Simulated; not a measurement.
**AlGa (singlet): inputs that go wrong**

2 inputs are run for AlGa (singlet) as typed; the log has to tell whether the result can be used and what must change.

Method: the settings change from run to run; program: unnamed code, Gaussian basis.

15 further runs of the same task are left out: 3 for a known fault of the program, 5 that didn't finish, 7 set aside as unsound or not needed.

### Step 1. What is computed

The geometry is a PBE0/def2-TZVP stationary point (not a proven minimum) of the parent state, kept for this charge and spin. No spin-orbit coupling is included. The filled d shell of Ga may be among the frozen orbitals whatever the setting's name suggests; the logs give the count.

2 atoms, charge 0, spin multiplicity 1.

Atoms are counted from 1 here; the program's logs count them from 0.

No contacts short enough for the rule that draws bonds.

### Step 2. Input 1

in.yaml reads:

```yaml
crystal:
  periodic: [false, false, false]
  atoms:
    - {symbol: Al, position_ang: [0.000000, 0.000000, 0.000000]}
    - {symbol: Ga, position_ang: [0.000000, 0.000000, 1.714767]}
basis:
  gaussian: {orbitals: 6-31G}
correlation: {active_space: {window: {electrons: 4, orbitals: 8}, fixed_orbitals: true, states: [{multiplicity: 1, weights: [0.5, 0.5]}, {multiplicity: 3, weights: [1]}], root: 1}}
scf: {lower_state_search: off}
```

Started as:

```bash
dft run in.yaml --threads 1 --pin off --events-out ev --progress --plain --max-ram 2393MiB
```

Log:

```text
Functional definition: HF
  name "HF"
  cite "Fock, Z. Phys. 61, 126 (1930) doi:10.1007/BF01340294"
  parent pbe
  exchange = exact_x
  correlation = 0
these checks for a lower state are left out or cut short: stability, starts, cluster_reference, orbital_swaps, neighbouring_geometries, increment
686 factors; integrals over basis functions are off by at most 1.0e-7 eV
mean field evaluation 1: about -58899.1426 eV, gradient 6.2e0 eV
mean field evaluation 2: about -58899.1714 eV, gradient 6.2e0 eV
mean field evaluation 4: about -58899.3825 eV, gradient 1.0e0 eV
mean field evaluation 8: about -58899.3868 eV, gradient 1.1e-3 eV
mean field -58899.38682787 eV, -2164.5125424858 hartree, gradient 8.1e-6 eV, S^2 0.000000; 0 other end points of the search recorded, 0 dependent functions left out
reference -58899.38682787 eV, -2164.5125424858 hartree; 22, 22 occupied and 20, 20 virtual orbitals, 686 factors
state -58900.40902975 eV, -2164.5501077120 hartree
state -58900.37574862 eV, -2164.5488846532 hartree
state -58901.08041980 eV, -2164.5747808414 hartree
Total energy: -58900.37574862 eV, -2164.5488846532 hartree
Checks for a lower state left out: stability, starts, cluster_reference, orbital_swaps, neighbouring_geometries, increment
```

Wall time 0.48 s (1 thread of Arm Neoverse V2, shared host).

Diagnosis: The run converged, which proves nothing about the input. The coordinates are scaled by the bohr-ångström factor. The shortest distance is 1.71 Å, against 3.24 Å in the geometry of step 1. Its energy belongs to another geometry. To mend it, restore the coordinates in ångström.

### Step 3. Input 2

in.yaml reads:

```yaml
crystal:
  periodic: [false, false, false]
  atoms:
    - {symbol: Al, position_ang: [0.000000, 0.000000, 0.000000]}
    - {symbol: Ga, position_ang: [0.000000, 0.000000, 3.240300]}
basis:
  gaussian: {orbitals: "6-31G*"}
magnetization: {spin_polarized: false}
hamiltonian: {xc: hf}
accuracy: high
scf: {lower_state_search: light}
symmetry: c1
output: {forces: true, orbitals: {seedname: orbitals}}
```

Same command.

Log:

```text
Error: YAML parse error: error: line 12 column 1: unknown field `symmetry`, expected one of crystal, accuracy, basis, kpoints, hamiltonian, magnetization, projection, total_charge, correlation, batch, efield, external_charges, scf, relax, neb, saddle, md, ramp, phonons, dielectric, real_time, elastic, magnetic_configurations, gw, evaluate, workflow, output, checkpoint, execution
  --> <input>:12:1
   |
10 | accuracy: high
11 | scf: {lower_state_search: light}
12 | symmetry: c1
   | ^ unknown field `symmetry`, expected one of crystal, accuracy, basis, kpoints, hamiltonian, magnetization, projection, total_charge, correlation, batch, efield, external_charges, scf, relax, neb, saddle, md, ramp, phonons, dielectric, real_time, elastic, magnetic_configurations, gw, evaluate, workflow, output, checkpoint, execution
13 | output: {forces: true, orbitals: {seedname: orbitals}}
   |
```

It took 0.03 s on 1 thread of Arm Neoverse V2, shared host.

**Diagnosis.** The run was refused. The input holds a key that the program doesn't read here. Fix: remove it or spell it as the reference does.

### Step 4. Summary

```csv
input,level,ended,cause,time
1,"CASCI(4,8)/6-31G",converged,the coordinates are scaled by the bohr-ångström factor,0.48 s
2,HF/6-31G*,refused,the input holds a key that the program doesn't read here,0.03 s
```

1 converged, 1 refused. The input that converges on a wrong geometry or spin is the dangerous one: no error points at it, so geometry and ⟨S²⟩ have to be checked.
